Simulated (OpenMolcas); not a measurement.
# Pd⁴⁺ among point charges: CASSCF and CASPT2 levels and susceptibility, part 2 of 2

How does a field of 6 point charges split the states of Pd⁴⁺, and what χT follows?

OpenMolcas 26.06; ANO-RCC-VDZP, DKH2, active space 6 electrons in 5 orbitals (4d), orbitals: per spin and parity. Surroundings: 6 point charges of -1.5 e arranged as an octahedron (Oh), 2.14 Å from the ion. The steps go on from the part before.

**7. CASPT2: IPEA 0.25, imaginary shift 0.1 (closed shells correlated: 4s 4p)**

Input file a.inp:

```
>>> COPY JOB001 $Project.JobIph
&CASPT2
Multistate=5 1 2 3 4 5
NoMult
Frozen=8 6
IPEA=0.25
Imaginary=0.1
MaxIter=60
WThr=0.0 0.3 0.05
PrWF=0.5
NoMix
>>> COPY JOB002 $Project.JobIph
&CASPT2
Multistate=45 1 2 3 4 5 6 7 8 9 10 11 12 13 14 15 16 17 18 19 20 21 22
23 24 25 26 27 28 29 30 31 32 33 34 35 36 37 38 39 40 41 42 43 44 45
NoMult
Frozen=8 6
IPEA=0.25
Imaginary=0.1
MaxIter=60
WThr=0.0 0.3 0.05
PrWF=0.5
NoMix
>>> COPY JOB003 $Project.JobIph
&CASPT2
Multistate=50 1 2 3 4 5 6 7 8 9 10 11 12 13 14 15 16 17 18 19 20 21 22
23 24 25 26 27 28 29 30 31 32 33 34 35 36 37 38 39 40 41 42 43 44 45 46
47 48 49 50
NoMult
Frozen=8 6
IPEA=0.25
Imaginary=0.1
MaxIter=60
WThr=0.0 0.3 0.05
PrWF=0.5
NoMix
```

The program printed:

```text
Orbital specifications:
      -----------------------

      Symmetry species                           1   2
                                                ag  au
      Frozen orbitals                            8   6
      Inactive orbitals                          1   3
      Active orbitals                            5   0
      Secondary orbitals                         7  13
      Deleted orbitals                           0   0
      Number of basis functions                 21  22
Type of calculation                        SS-CASPT2
      Fock operator                              state-specific
      IPEA shift                                 0.25
      Real shift                                 0.00
      Imaginary shift                            0.10
      The input orbitals will be transformed to quasi-canonical
Reference energy:       -5047.0740831818
      E2 (Non-variational):      -0.2503888518
      Shift correction:          -0.0000969962
      E2 (Variational):          -0.2504858481
      Total energy:           -5047.3245690299
      Residual norm:              0.0000000624
      Reference weight:           0.95483
      Contributions to the CASPT2 correlation energy
      Active & Virtual Only:         -0.0792976916
      One Inactive Excited:          -0.1179606527
      Two Inactive Excited:          -0.0531305075
Reference energy:       -5047.0740831818
      E2 (Non-variational):      -0.2503851986
      Shift correction:          -0.0000969122
      E2 (Variational):          -0.2504821108
      Total energy:           -5047.3245652926
      Residual norm:              0.0000000577
      Reference weight:           0.95484
      Contributions to the CASPT2 correlation energy
      Active & Virtual Only:         -0.0792945229
      One Inactive Excited:          -0.1179602016
      Two Inactive Excited:          -0.0531304740
::    CASPT2 Root  1     Total energy:  -5047.32456903
::    CASPT2 Root  2     Total energy:  -5047.32456529
::    CASPT2 Root  3     Total energy:  -5047.32456387
::    CASPT2 Root  4     Total energy:  -5047.30771028
::    CASPT2 Root  5     Total energy:  -5047.30771068
Orbital specifications:
      -----------------------

      Symmetry species                           1   2
                                                ag  au
      Frozen orbitals                            8   6
      Inactive orbitals                          1   3
      Active orbitals                            5   0
      Secondary orbitals                         7  13
      Deleted orbitals                           0   0
      Number of basis functions                 21  22
Type of calculation                        SS-CASPT2
      Fock operator                              state-specific
      IPEA shift                                 0.25
      Real shift                                 0.00
      Imaginary shift                            0.10
      The input orbitals will be transformed to quasi-canonical
Reference energy:       -5046.9846692300
      E2 (Non-variational):      -0.2547414332
      Shift correction:          -0.0000967915
      E2 (Variational):          -0.2548382247
      Total energy:           -5047.2395074547
      Residual norm:              0.0000006057
      Reference weight:           0.95433
      Contributions to the CASPT2 correlation energy
      Active & Virtual Only:         -0.0780348802
      One Inactive Excited:          -0.1246697398
      Two Inactive Excited:          -0.0520368132
Reference energy:       -5046.9846692300
      E2 (Non-variational):      -0.2539313832
      Shift correction:          -0.0000958414
      E2 (Variational):          -0.2540272245
      Total energy:           -5047.2386964545
      Residual norm:              0.0000006147
      Reference weight:           0.95462
      Contributions to the CASPT2 correlation energy
      Active & Virtual Only:         -0.0777954589
      One Inactive Excited:          -0.1242019667
      Two Inactive Excited:          -0.0519339576
::    CASPT2 Root  1     Total energy:  -5047.23950745
::    CASPT2 Root  2     Total energy:  -5047.23869645
::    CASPT2 Root  3     Total energy:  -5047.23917148
::    CASPT2 Root  4     Total energy:  -5047.23264957
::    CASPT2 Root  5     Total energy:  -5047.23273179
::    CASPT2 Root  6     Total energy:  -5047.23273348
::    CASPT2 Root  7     Total energy:  -5047.22915240
::    CASPT2 Root  8     Total energy:  -5047.22915752
::    CASPT2 Root  9     Total energy:  -5047.22875599
::    CASPT2 Root 10     Total energy:  -5047.22236036
::    CASPT2 Root 11     Total energy:  -5047.22197140
::    CASPT2 Root 12     Total energy:  -5047.22355716
::    CASPT2 Root 13     Total energy:  -5047.22412391
::    CASPT2 Root 14     Total energy:  -5047.22409831
::    CASPT2 Root 15     Total energy:  -5047.21887899
::    CASPT2 Root 16     Total energy:  -5047.21883821
::    CASPT2 Root 17     Total energy:  -5047.21887069
::    CASPT2 Root 18     Total energy:  -5047.20995194
::    CASPT2 Root 19     Total energy:  -5047.21011477
::    CASPT2 Root 20     Total energy:  -5047.21010599
::    CASPT2 Root 21     Total energy:  -5047.21299216
::    CASPT2 Root 22     Total energy:  -5047.21135497
::    CASPT2 Root 23     Total energy:  -5047.21121504
::    CASPT2 Root 24     Total energy:  -5047.21126679
::    CASPT2 Root 25     Total energy:  -5047.20362030
::    CASPT2 Root 26     Total energy:  -5047.20364433
::    CASPT2 Root 27     Total energy:  -5047.19692949
::    CASPT2 Root 28     Total energy:  -5047.19261500
::    CASPT2 Root 29     Total energy:  -5047.19270979
::    CASPT2 Root 30     Total energy:  -5047.19275103
Orbital specifications:
      -----------------------

      Symmetry species                           1   2
                                                ag  au
      Frozen orbitals                            8   6
      Inactive orbitals                          1   3
      Active orbitals                            5   0
      Secondary orbitals                         7  13
      Deleted orbitals                           0   0
      Number of basis functions                 21  22
Type of calculation                        SS-CASPT2
      Fock operator                              state-specific
      IPEA shift                                 0.25
      Real shift                                 0.00
      Imaginary shift                            0.10
      The input orbitals will be transformed to quasi-canonical
Reference energy:       -5046.9489237575
      E2 (Non-variational):      -0.2509313000
      Shift correction:          -0.0000903321
      E2 (Variational):          -0.2510216322
      Total energy:           -5047.1999453897
      Residual norm:              0.0000002117
      Reference weight:           0.95611
      Contributions to the CASPT2 correlation energy
      Active & Virtual Only:         -0.0762990746
      One Inactive Excited:          -0.1224177076
      Two Inactive Excited:          -0.0522145178
Reference energy:       -5046.9394616978
      E2 (Non-variational):      -0.2540766657
      Shift correction:          -0.0000952800
      E2 (Variational):          -0.2541719457
      Total energy:           -5047.1936336435
      Residual norm:              0.0000004149
      Reference weight:           0.95471
      Contributions to the CASPT2 correlation energy
      Active & Virtual Only:         -0.0756712256
      One Inactive Excited:          -0.1286014824
      Two Inactive Excited:          -0.0498039577
::    CASPT2 Root  1     Total energy:  -5047.19994539
::    CASPT2 Root  2     Total energy:  -5047.19363364
::    CASPT2 Root  3     Total energy:  -5047.19328714
::    CASPT2 Root  4     Total energy:  -5047.19356955
::    CASPT2 Root  5     Total energy:  -5047.18601513
::    CASPT2 Root  6     Total energy:  -5047.18593639
::    CASPT2 Root  7     Total energy:  -5047.18598963
::    CASPT2 Root  8     Total energy:  -5047.17997665
::    CASPT2 Root  9     Total energy:  -5047.17998053
::    CASPT2 Root 10     Total energy:  -5047.17886524
::    CASPT2 Root 11     Total energy:  -5047.17399308
::    CASPT2 Root 12     Total energy:  -5047.17374702
::    CASPT2 Root 13     Total energy:  -5047.17382653
::    CASPT2 Root 14     Total energy:  -5047.17376441
::    CASPT2 Root 15     Total energy:  -5047.17417772
::    CASPT2 Root 16     Total energy:  -5047.17420842
::    CASPT2 Root 17     Total energy:  -5047.17466261
::    CASPT2 Root 18     Total energy:  -5047.16576351
::    CASPT2 Root 19     Total energy:  -5047.16551903
::    CASPT2 Root 20     Total energy:  -5047.16150751
::    CASPT2 Root 21     Total energy:  -5047.16148823
::    CASPT2 Root 22     Total energy:  -5047.16157900
::    CASPT2 Root 23     Total energy:  -5047.15983422
::    CASPT2 Root 24     Total energy:  -5047.15992114
::    CASPT2 Root 25     Total energy:  -5047.15989374
::    CASPT2 Root 26     Total energy:  -5047.14988009
::    CASPT2 Root 27     Total energy:  -5047.14322196
::    CASPT2 Root 28     Total energy:  -5047.14327097
::    CASPT2 Root 29     Total energy:  -5047.12673314
::    CASPT2 Root 30     Total energy:  -5047.12219473
```

Time for this run: 5 s (1 thread of Arm Neoverse V2, shared host).

SS-CASPT2: lowest energy less the reference's lowest, -0.2505 hartree; reference weights 0.945 to 0.956.

States without spin-orbit coupling:

```
state  degeneracy  E (cm-1)  free-ion L (%)
  5T2           3         0         D (100)
   5E           2      3699         D (100)
  3T1           3     18752          H (75)
  3T2           3     20161          H (87)
  3T1           3     20970          H (68)
  3T1           3     22088          P (67)
   3E           2     22474          H (92)
  3T2           3     23199          G (60)
  3A2           1     24488         F (100)
  3T2           3     24864          F (59)
  3T1           3     25132          F (44)
   3E           2     26542          G (90)
  1A1           1     27351          I (56)
  3A1           1     28013         G (100)
  1T1           3     28766          I (73)
  3T1           3     28943          G (60)
  1T2           3     30416          I (97)
  3T2           3     31307          D (97)
   1E           2     31733          G (58)
  1A1           1     31978          G (46)
  1T1           3     32969          G (72)
  1A2           1     33047          I (99)
  1T2           3     33094          I (86)
   3E           2     33351          D (97)
```

With spin-orbit coupling:

```
E (cm-1)  Degeneracy  Label  2S+1
       0           3     T2     5
     480           2      E     5
     640           3     T1     5
    1060           1     A1     5
    2120           3     T1     5
    2450           3     T2     5
    5470           1     A2     5
    5640           3     T2     5
    5770           2      E     5
    6100           3     T1     5
    6340           1     A1     5
   18920           1     A1     3
   19070           2      E     3
   19410           3     T2     3
   20040           3     T1     3
   20880           3     T1     3
   21100           1     A2     3
   21110           2      E     3
   21230           3     T2     3
   21510           2      E     3
   22030           3     T2     3
   22200           3     T1     3
   22320           3     T2     3
   22640           1     A1     3
```

Powder χT (cm³ K/mol): 3.52 at 2 K, 3.53 at 5 K, 3.56 at 10 K, 3.60 at 20 K, 3.75 at 50 K, 3.98 at 100 K, 4.21 at 150 K, 4.40 at 200 K, 4.55 at 250 K, 4.67 at 300 K.

**8. The methods side by side**

A. CASSCF
B. SS-CASPT2, IPEA 0.25, imaginary shift 0.1 (closed shells correlated: 4s 4p)

```
method  ground state  first state of that spin (cm-1)  first gap with spin-orbit (cm-1)  χT at 300 K
     A           5T2                          5E 3501                             461.8         4.71
     B           5T2                          5E 3699                             476.9         4.67
```

**9. What came out**

This closing draws on all 2 parts.

| quantity | value |
| --- | --- |
| method | SS-CASPT2, IPEA 0.25, imaginary shift 0.1 (closed shells correlated: 4s 4p) |
| spin-free ground state | 5T2, 3-fold in its orbital part |
| first state of the same spin within the active space | 5E at 3700 cm⁻¹ |
| lowest level | 3-fold T2 |
| next level | 476.9 cm⁻¹ |
| χT at 300 K | 4.67 cm³ K/mol |
| effective moment at 300 K | 6.11 μB |

Cost by method:

```
                                              method  time of its own steps  time with the reference
                                           A. CASSCF                   20 s                     20 s
B. SS-CASPT2, IPEA 0.25, imaginary shift 0.1, +4s 4p                    5 s                     25 s
```

Times are of one thread on a shared host.

What this shows: The spin-free ground state (5T2) comes to 100 % from free-ion D terms and keeps the highest spin of the shell. χT at 300 K is 4.67, against 3.01 cm³ K/mol for the spin alone, so orbital moment adds to it. An active space of the d shell alone favours high spin; real ions in strong fields can be low spin. CASPT2 does not keep the components of a term degenerate, and the means are used. The field of point charges can differ much from that of real complexes. With metal d orbitals alone active, the gaps between spin states are rough; where two lie within a few thousand cm-1, their order is open. This is an electrostatic model: the charges have no orbitals.
